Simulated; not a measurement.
# K2Li2C: what a guessed cell relaxes into, part 3 of 3

The task: take a trial cell of K2Li2C to zero force and stress.

DFT PBE, scalar-relativistic, plane waves, PAW. Earlier steps stand in the parts before.

## Step 5: Full relaxation

The end of the coarse run is made exact in the group found at a tolerance of 0.06 Å and reduced to its primitive cell.

Contents of input.yaml:

```yaml
crystal:
  lattice:
    - [-1.9528927771, 1.9528927771, 10.0331258706]
    - [1.9528927771, -1.9528927771, 10.0331258706]
    - [1.9528927771, 1.9528927771, -10.0331258706]
  atoms:
    - { symbol: K, position: [0.5805129542, 0.5805129542, 0.0] }
    - { symbol: K, position: [0.4194870458, 0.4194870458, 0.0] }
    - { symbol: Li, position: [0.75, 0.25, 0.5] }
    - { symbol: Li, position: [0.25, 0.75, 0.5] }
    - { symbol: C, position: [0.0, 0.0, 0.0], spin: 2.26 }
basis:
  ecutwfc: 420
kpoints:
  mp_grid: { grid: [14, 14, 14] }
hamiltonian:
  xc: pbe
scf:
  occupations: { method: gaussian, width: 0.1 }
output:
  forces: true
  stress: true
  eigenvalues: true
  populations: true
magnetization:
  spin_polarized: true
relax:
  adjacent_minimum: "off"
  f_tol: 0.01
  max_steps: 80
  cell: { stress_tol: 0.05 }
```

Run with:

```sh
> dft run input.yaml --threads 1 --pin off --max-ram 2560MiB --backend cpu --events-out ev --progress --plain --runs-dir out
```

The log of the run:

```text
Warning: RAYON_NUM_THREADS=1 ignored (pool sized by the plan → 1); use --threads N
basis.fft_grid_basis auto: the FFT boxes are laid along the combinations [[1, 0, 1], [0, 1, 1], [0, 0, 1]] of the cell's own vectors, 3.906, 3.906 and 10.406 Å long. The dense box has 27×27×72 points. Along the cell's own vectors, as sized, it would have 72×72×72, 7.11 times as many. Of the 16 symmetry operations that the crystal satisfies within crystal.symmetry.tolerance (time reversal apart; of a slab, those that keep its plane) the dense box along the cell's own vectors carries 16, and the one as laid loses 12 of those. basis.fft_grid_basis: typed keeps the cell's own vectors: state it where this run's energies or levels are differenced outside the engine with another run's, or held beside a run that keeps those vectors.
Engine: dft, aarch64-unknown-linux-gnu
Pseudopotentials: kind: paw
Pseudopotential: K, paw, valence charge 9, recommended cutoff 420 eV (normal), K.paw
Pseudopotential: Li, paw, valence charge 3, recommended cutoff 420 eV (normal), Li.paw
Pseudopotential: C, paw, valence charge 4, recommended cutoff 420 eV (normal), C.paw
Functional definition: PBE
  parameter kappa = 0.804
  parameter beta = 0.06672455060314922
  exchange = pbe_x(kappa = kappa, mu = beta*pi^2/3)
  correlation = pbe_c(beta = beta)
Crystal: 5 atoms, lattice volume = 153.057 Å³
Basis set: ecut = 420 eV, 3029 PW (Γ), FFT grids on a1+a3, a2+a3, a3, exchange–correlation on 54×54×144 points (8 copies of the dense FFT grid, shifted against one another)
Bands: 21, of which v1, the nominal top of the filled ones, is band 14 counted from 1 (13 counted from 0)
Symmetry: 16 space group operations
Space group: I4/mmm (ITA 139), of the structure as read, at distance tolerance 5.3e-5 Å
Magnetic group: BNS 139.531 (UNI 1191), of the structure as read, at distance tolerance 5.3e-5 Å
k-points: 244 of 2744
Non-local potential: K, projectors of the file, l = 0: 3, l = 1: 2, l = 2: 2
Non-local potential: Li, projectors of the file, l = 0: 3, l = 1: 2, l = 2: 1
Non-local potential: C, projectors of the file, l = 0: 2, l = 1: 2, l = 2: 1
PAW form: soft (Blöchl's): semilocal exchange-correlation on the pseudo side does not see the compensation charge
PAW one-centre angular grid: K, 110 points (default); XC on 64 Gauss nodes
PAW one-centre angular grid: Li, 110 points (default); XC on 64 Gauss nodes
PAW one-centre angular grid: C, 110 points (default); XC on 64 Gauss nodes
Initial density: superposition of atomic densities (chi_scale 0.1, normalization cell, long waves kept (reshape's long-wave potential 0.49 eV rms))
Starting moments: Σ|m| = 2.26 μB on 1 of 5 sites
Initial wavefunctions: pseudopotential atomic-orbital guess
Functional: x = pbe(κ = 0.804, μ = 0.2195149727645171), c = pbe(β = 0.06672455060314922)
SCF iter   1: F=—  HF=-3732.057791 eV  |F-HF|=—  |Δ(HF+E_count)|=         —  Δρ=2.92e-2 (↑2.92e-2 ↓1.23e-2)  dr2=1.87e1  dr2_m=1.77e-1  M=2.028 μB ∫|m|=2.126 μB  β_m=0.30  ethr=3.10e-3  ⟨swp⟩=6.6  Hψ=53097  notcnv=0
preconditioner: auto → Kerker (q_TF=auto, 2.056 Å⁻¹)  [metal: Δε(μ)=0.002 eV  Ē_g=4.345 eV  σ=0.100 eV  W_gap=0.01  n_scr=22 (ndim 8)  ℏωp=7.9 eV  f_vac=0.000  D(μ)=1.92/eV (n_scr^D=4)]
spin=Collinear: Kerker preconditioning applied to the charge; magnetization (m = ρ↑ − ρ↓) channel mixes plain (no charge-response kernel on spin).
SCF iter   2: F=—  HF=-3731.174979 eV  |F-HF|=—  |Δ(HF+E_count)|=   8.83e-1  Δρ=9.63e-3 (↑9.63e-3 ↓8.74e-3)  dr2=2.73e0  dr2_m=6.03e-2  M=2.744 μB ∫|m|=2.889 μB  β_m=1.00  ethr=3.10e-3  ⟨swp⟩=2.5  Hψ=18291  notcnv=0  defer=610
SCF iter   3: F=—  HF=-3731.096914 eV  |F-HF|=—  |Δ(HF+E_count)|=   7.81e-2  Δρ=5.50e-3 (↑5.50e-3 ↓4.74e-3)  dr2=1.77e0  dr2_m=2.95e-3  M=2.770 μB ∫|m|=2.973 μB  β_m=1.00  ethr=3.10e-3  ⟨swp⟩=1.7  Hψ=14305  notcnv=0  defer=772
SCF iter   4: F=—  HF=-3730.854493 eV  |F-HF|=—  |Δ(HF+E_count)|=   2.42e-1  Δρ=4.51e-3 (↑3.88e-3 ↓4.51e-3)  dr2=1.02e-1  dr2_m=1.20e-2  M=2.420 μB ∫|m|=2.714 μB  β_m=0.30  ethr=3.10e-3  ⟨swp⟩=3.0  Hψ=17308  notcnv=0  defer=784
SCF iter   5: F=—  HF=-3730.865099 eV  |F-HF|=—  |Δ(HF+E_count)|=   1.06e-2  Δρ=1.81e-3 (↑1.81e-3 ↓1.67e-3)  dr2=7.10e-2  dr2_m=2.10e-3  M=2.513 μB ∫|m|=2.807 μB  β_m=1.00  ethr=3.64e-4  ⟨swp⟩=2.8  Hψ=19260  notcnv=0  defer=785
SCF iter   6: F=—  HF=-3730.870771 eV  |F-HF|=—  |Δ(HF+E_count)|=   5.67e-3  Δρ=1.67e-3 (↑1.67e-3 ↓1.43e-3)  dr2=7.04e-3  dr2_m=2.04e-3  M=2.405 μB ∫|m|=2.748 μB  β_m=0.30  ethr=2.54e-4  ⟨swp⟩=2.0  Hψ=13777  notcnv=0  defer=786
SCF iter   7: F=—  HF=-3730.872680 eV  |F-HF|=—  |Δ(HF+E_count)|=   1.91e-3  Δρ=7.74e-4 (↑6.52e-4 ↓7.74e-4)  dr2=4.16e-3  dr2_m=4.25e-4  M=2.421 μB ∫|m|=2.769 μB  β_m=1.00  ethr=2.51e-5  ⟨swp⟩=2.0  Hψ=11260  notcnv=0  defer=785
SCF iter   8: F=—  HF=-3730.874803 eV  |F-HF|=—  |Δ(HF+E_count)|=   2.12e-3  Δρ=4.17e-4 (↑2.99e-4 ↓4.17e-4)  dr2=6.62e-4  dr2_m=1.14e-4  M=2.386 μB ∫|m|=2.761 μB  β_m=0.30  ethr=1.49e-5  ⟨swp⟩=2.0  Hψ=11303  notcnv=0  defer=785
SCF iter   9: F=—  HF=-3730.875052 eV  |F-HF|=—  |Δ(HF+E_count)|=   2.49e-4  Δρ=2.94e-4 (↑2.94e-4 ↓2.66e-4)  dr2=6.82e-4  dr2_m=9.01e-5  M=2.382 μB ∫|m|=2.761 μB  β_m=0.30  ethr=2.36e-6  ⟨swp⟩=2.0  Hψ=11196  notcnv=0  defer=785
Mixer restart at iter 9: flushing history
spin-set hold released at iteration 9 (site moments contracting): the magnetisation degrees of freedom join the quasi-Newton model from the next iteration; the mixer history was flushed
SCF iter  10: F=—  HF=-3730.875156 eV  |F-HF|=—  |Δ(HF+E_count)|=   1.03e-4  Δρ=2.28e-4 (↑2.28e-4 ↓2.13e-4)  dr2=6.35e-4  dr2_m=5.34e-5  M=2.379 μB ∫|m|=2.762 μB  β_m=0.64  ethr=2.36e-6  ⟨swp⟩=1.0  Hψ=9449  notcnv=0  defer=784
SCF iter  11: F=—  HF=-3730.875277 eV  |F-HF|=—  |Δ(HF+E_count)|=   1.21e-4  Δρ=6.67e-5 (↑6.40e-5 ↓6.67e-5)  dr2=1.05e-4  dr2_m=2.77e-6  M=2.368 μB ∫|m|=2.772 μB  β_m=0.82  ethr=2.27e-6  ⟨swp⟩=2.0  Hψ=11316  notcnv=0  defer=784
SCF iter  12: F=—  HF=-3730.875288 eV  |F-HF|=—  |Δ(HF+E_count)|=   1.06e-5  Δρ=5.88e-5 (↑5.88e-5 ↓2.44e-5)  dr2=1.48e-5  dr2_m=1.76e-6  M=2.366 μB ∫|m|=2.777 μB  β_m=0.86  ethr=3.76e-7  ⟨swp⟩=2.0  Hψ=11504  notcnv=0  defer=784
SCF iter  13: F=—  HF=-3730.875264 eV  |F-HF|=—  |Δ(HF+E_count)|=   2.43e-5  Δρ=2.05e-5 (↑1.11e-5 ↓2.05e-5)  dr2=4.76e-6  dr2_m=1.83e-7  M=2.366 μB ∫|m|=2.780 μB  β_m=0.93  ethr=5.29e-8  ⟨swp⟩=2.0  Hψ=13054  notcnv=0  defer=823
SCF iter  14: F=—  HF=-3730.875265 eV  |F-HF|=—  |Δ(HF+E_count)|=   1.12e-6  Δρ=7.17e-6 (↑7.17e-6 ↓6.96e-6)  dr2=4.91e-7  dr2_m=4.13e-8  M=2.364 μB ∫|m|=2.780 μB  β_m=0.96  ethr=1.70e-8  ⟨swp⟩=1.9  Hψ=10133  notcnv=0  defer=823
SCF iter  15: F=—  HF=-3730.875265 eV  |F-HF|=—  |Δ(HF+E_count)|=   6.82e-7  Δρ=3.30e-6 (↑3.01e-6 ↓3.30e-6)  dr2=6.14e-8  dr2_m=9.12e-9  M=2.362 μB ∫|m|=2.781 μB  β_m=0.98  ethr=3.57e-10  ⟨swp⟩=9.5  Hψ=52457  notcnv=0
iter 16 did not close the SCF: its close was put off until two iterations running show no level that it waits for move by more than its bar (scf_convergence_deferred on its scf_iter line)
SCF iter  16: F=-3730.875266 eV  HF=-3730.875266 eV  |F-HF|=4.46e-9  |Δ(HF+E_count)|=   1.41e-7  Δρ=1.28e-6 (↑1.12e-6 ↓1.28e-6)  dr2=5.79e-9  dr2_m=1.41e-9  M=2.362 μB ∫|m|=2.782 μB  β_m=0.99  ethr=2.19e-10  ⟨swp⟩=4.1  Hψ=31338  notcnv=0
SCF iter  17: F=-3730.875266 eV  HF=-3730.875266 eV  |F-HF|=1.01e-9  |Δ(HF+E_count)|=   1.79e-8  Δρ=4.65e-7 (↑4.33e-7 ↓4.65e-7)  dr2=5.12e-10  dr2_m=2.36e-10  M=2.361 μB ∫|m|=2.782 μB  ethr=2.07e-11  ⟨swp⟩=1.9  Hψ=28876  notcnv=0
SCF 1 converged in 17 iterations: F = -3730.875266 eV  dr2 = 5.12e-10
relax step   1: F+E_penalty+E_count = -3730.87526552 eV  Δ(F+E_penalty+E_count) = +0.000e0 eV  max|allowed force component| = 6.429e-3 eV/Å  Δτ_max = 0.0000 Å  P = +0.037 GPa  Ω = 153.057 Å³  (17 SCF iters, dr2 threshold 1.00e-7 eV, accepted)
[... 16 lines left out ...]
relax step   2: F+E_penalty+E_count = -3730.87634121 eV  Δ(F+E_penalty+E_count) = -1.076e-3 eV  max|allowed force component| = 2.504e-3 eV/Å  Δτ_max = 0.0083 Å  P = +0.018 GPa  Ω = 153.594 Å³  energy of the carried Pulay correction = -9.586e-5 eV  (7 SCF iters, dr2 threshold 1.36e-7 eV, accepted)
[... 13 lines left out ...]
relax step   3: F+E_penalty+E_count = -3730.87669266 eV  Δ(F+E_penalty+E_count) = -3.514e-4 eV  max|allowed force component| = 5.367e-3 eV/Å  Δτ_max = 0.0026 Å  P = +0.002 GPa  Ω = 154.027 Å³  energy of the carried Pulay correction = -1.705e-4 eV  (7 SCF iters, dr2 threshold 4.15e-8 eV, accepted)
[... 13 lines left out ...]
relax step   4: F+E_penalty+E_count = -3730.87689315 eV  Δ(F+E_penalty+E_count) = -2.005e-4 eV  max|allowed force component| = 5.393e-3 eV/Å  Δτ_max = 0.0000 Å  P = +0.004 GPa  Ω = 154.027 Å³  stress off target by 7.37e-3 GPa  SCF on the basis re-selected at this cell (its energy is not comparable with the rows above)  (7 SCF iters)
basis re-selected at this cell: Δ(F+E_penalty+E_count) = -2.005e-4 eV, ΔP = +0.002 GPa vs the last step (what re-selecting the basis moved, of the pressure what is left beyond the Pulay correction that the steps carried, after the strain that the cell walked since its last selection, with what the two solves' SCF thresholds leave and, on support functions, any second-order correction that the steps lacked; it is no measure of the basis error at this ecutwfc). This SCF's stress stands 7.37e-3 GPa from its target on what of the cell is left free (relax.cell.stress_tol is 5.00e-2 GPa) and its largest allowed force component is 5.39e-3 eV/Å (relax.f_tol is 1.00e-2 eV/Å): within both
SCF converged after 7 iterations
Magnetization: 2.3893 μB (15.1946 up, 12.8054 down)
Absolute magnetization: 2.7674 μB (∫|ρ↑−ρ↓|, with the PAW one-centre terms)
Spin contamination: 0.2361 ħ² per cell (⟨S²⟩ above its minimum at these occupations)
Per-site moments (μB) at R_I (Å): [(0.04018051946066133, 1.3187866674164828), (0.04018051946066126, 1.3187866674164828), (-0.008205151230319958, 1.1358421865293138), (-0.008205151230319988, 1.1358421865293138), (2.0605529319067055, 1.3187866674164828)]
Free energy (F): -3730.876893 eV
Harris-Foulkes:  -3730.876893 eV  (|F-HF|=9.09e-12)
Internal energy: -3730.862031 eV  (E = F + TS)
E sigma→0 (E₀):  -3730.869462 eV
Entropy (-TS):   -0.014862 eV (-2.972 meV/atom)
Fermi energy:    2.409382 eV
--- Per-component energies (eV) ---
  E_band       = -444.616372
  E_kinetic    = 629.155058
  E_local      = -1961.614779  (includes V_loc(G=0)·N_el)
  E_nonlocal   = -12.764769
  E_hartree    = 699.497118
  E_xc         = -334.841770
  E_vxc        = -410.222425  (∫ρ·V_xc dr)
  E_paw        = -1703.659956  (= ΣΔE_a)
  E_vpaw       = -88.163648  (= ΣTr[D̂ρ^β])
  E_aug_tail   = 0.000017  (compensation charges beyond the density's cutoff)
  E_ewald      = -1046.632950
  E_smearing   = -0.014862  (= −TS)
  E_closure    = 0.000000  (closes the sum)
  Σ components = -3730.876893   (vs F -3730.876893, Δ=0.00e0)
--- Forces (eV/Å), atoms counted from 1 ---
  atom   1  K      0.00000000    -0.00000000    -0.00539295
  atom   2  K      0.00000000    -0.00000000     0.00539295
  atom   3  Li     0.00000000     0.00000000     0.00000000
  atom   4  Li     0.00000000     0.00000000     0.00000000
  atom   5  C     -0.00000000     0.00000000     0.00000000
  max |Σ_I F_I| component: 3.47e-18 eV/Å
--- Stress (GPa, compression-positive) ---
        0.007369       0.000000       0.000000
        0.000000       0.007369       0.000000
       -0.000000       0.000000      -0.003486
  P = ⅓ Tr σ = 0.0038 GPa (0.038 kbar)
--- Band table (eV; the first three rows and the last of 488) ---
  k-point 0 ↑: bands = ["-44.5632", "-44.5263", "-28.8177", "-28.7644", "-12.5764", "-12.2028", "-12.2028", "-12.1458", "-12.1458", "-12.1137", "-7.2266", "-0.0466", "0.2531", "1.7345", "1.7345", "2.2949", "4.4032", "6.1202", "6.4854", "6.4854", "6.8912"]
  k-point 1 ↑: bands = ["-44.5622", "-44.5272", "-28.8162", "-28.7629", "-12.5714", "-12.2173", "-12.2126", "-12.1565", "-12.1546", "-12.1115", "-7.1984", "0.0235", "0.3275", "1.6300", "1.6465", "2.3623", "4.5606", "5.9283", "6.2523", "6.3409", "6.9163"]
  k-point 2 ↑: bands = ["-44.5596", "-44.5297", "-28.8118", "-28.7589", "-12.5575", "-12.2548", "-12.2400", "-12.1853", "-12.1792", "-12.1054", "-7.1247", "0.2330", "0.5221", "1.3878", "1.4254", "2.5691", "4.9313", "5.0420", "6.0609", "6.5337", "7.0041"]
  k-point 243 ↓: bands = ["-44.5654", "-44.5286", "-28.7905", "-28.7370", "-12.5430", "-12.1737", "-12.1737", "-12.1197", "-12.1197", "-12.0961", "-4.5789", "-0.2066", "1.5849", "2.3503", "4.2607", "4.2607", "6.0100", "6.3282", "6.3885", "6.4488", "6.4488"]
--- Relaxed structure (3 steps of the walk, 3 accepted, 1 SCFs on fresh bases) ---
  F+E_penalty+E_count = -3730.87689315 eV   max|allowed force component| = 5.393e-3 eV/Å   (the final SCF, on the basis selected at the relaxed cell)
  cell:  # Å, volume = 154.0272 Å³
    - [-1.9470586968548689, 1.9470586968548689, 10.157325431763155]
    - [1.9470586968548689, -1.9470586968548689, 10.157325431763155]
    - [1.9470586968548689, 1.9470586968548689, -10.157325431763155]
  atoms:
    - { symbol: K, position: [0.5799685567245666, 0.5799685567245666, -8.580214634599688e-35] }
    - { symbol: K, position: [0.4200314432754333, 0.4200314432754333, -6.253141869401805e-35] }
    - { symbol: Li, position: [0.7500000000000001, 0.24999999999999994, 0.5000000000000001] }
    - { symbol: Li, position: [0.24999999999999994, 0.7500000000000001, 0.5000000000000001] }
    - { symbol: C, position: [-3.457992052227815e-20, -3.4579920522278184e-20, 6.086662316999448e-35] }
--- Löwdin populations: 5 sites ---
  site symbol       q [e]    m [muB]
     0      K      8.4426    -0.0729
     1      K      8.4426    -0.0729
     2     Li      2.9462    -0.0127
     3     Li      2.9462    -0.0127
     4      C      4.8549     2.5415
  spilling = 0.013122 (of n_electrons = 28.000000)
```

It took 6.7 min on 1 thread of Arm Neoverse V2, shared host; peak memory 1.2 GiB.

Relaxation path:

```
step  E - E(step 1) (eV/cell)  largest force component (eV/Å)  pressure (GPa)  volume (Å³)
   1                   0.0000                          0.0064            0.04       153.06
   2                  -0.0011                          0.0025            0.02       153.59
   3                  -0.0014                          0.0054            0.00       154.03
   4                  -0.0016                          0.0054            0.00       154.03
```

Step 1 is the start. Step 4 repeats the geometry before it on a plane-wave basis chosen anew for that cell, so its energy need not be comparable with the rows above.

Lengths and angles in the start's conventional setting:

|  | before | after | change |
| --- | --- | --- | --- |
| a (Å) | 3.906 | 3.894 | -0.3 % |
| b (Å) | 3.906 | 3.894 | -0.3 % |
| c (Å) | 20.066 | 20.315 | +1.2 % |
| volume (Å³/atom) | 30.61 | 30.81 | +0.6 % |
| shortest distance (Å) | 2.762 | 2.754 | -0.3 % |
| space group (0.01 Å) | I4/mmm | I4/mmm | same |

The run keeps the 16 symmetry operations of the start, so it could not have lowered the symmetry.

Site by site:

| atom | moment in the atom's sphere (μB) | Löwdin electrons |
| --- | --- | --- |
| K1 | 0.04 | 8.44 |
| K2 | 0.04 | 8.44 |
| Li3 | -0.01 | 2.95 |
| Li4 | -0.01 | 2.95 |
| C5 | 2.06 | 4.85 |

The Löwdin counts miss 0.37 of the 28 electrons, which the atomic orbitals do not span, so they are no charges.

## Step 6: Results

The summary covers parts 1 to 3. Changes of volume or cell count from the first structure of part 1.

| quantity | value |
| --- | --- |
| symmetry at the end (tolerance 0.05 Å) | space group I4/mmm (No. 139) |
| conventional cell | a = 3.894 Å, b = 3.894 Å, c = 20.315 Å, α = 90.00°, β = 90.00°, γ = 90.00° |
| volume | 30.81 Å³/atom |
| energy over the elements | +1.00 eV/atom |
| gap on the mesh | none (metal) |
| total moment | 2.39 μB/cell |

In words: The space group I4/mmm (No. 139) is kept, and the volume per atom grows by 29.2 % from the first guess. The formation energy is positive, so the separate elements lie lower. No finished test with a distortion of lower symmetry is shown, so the end may be a saddle point. Other magnetic orders were not searched.
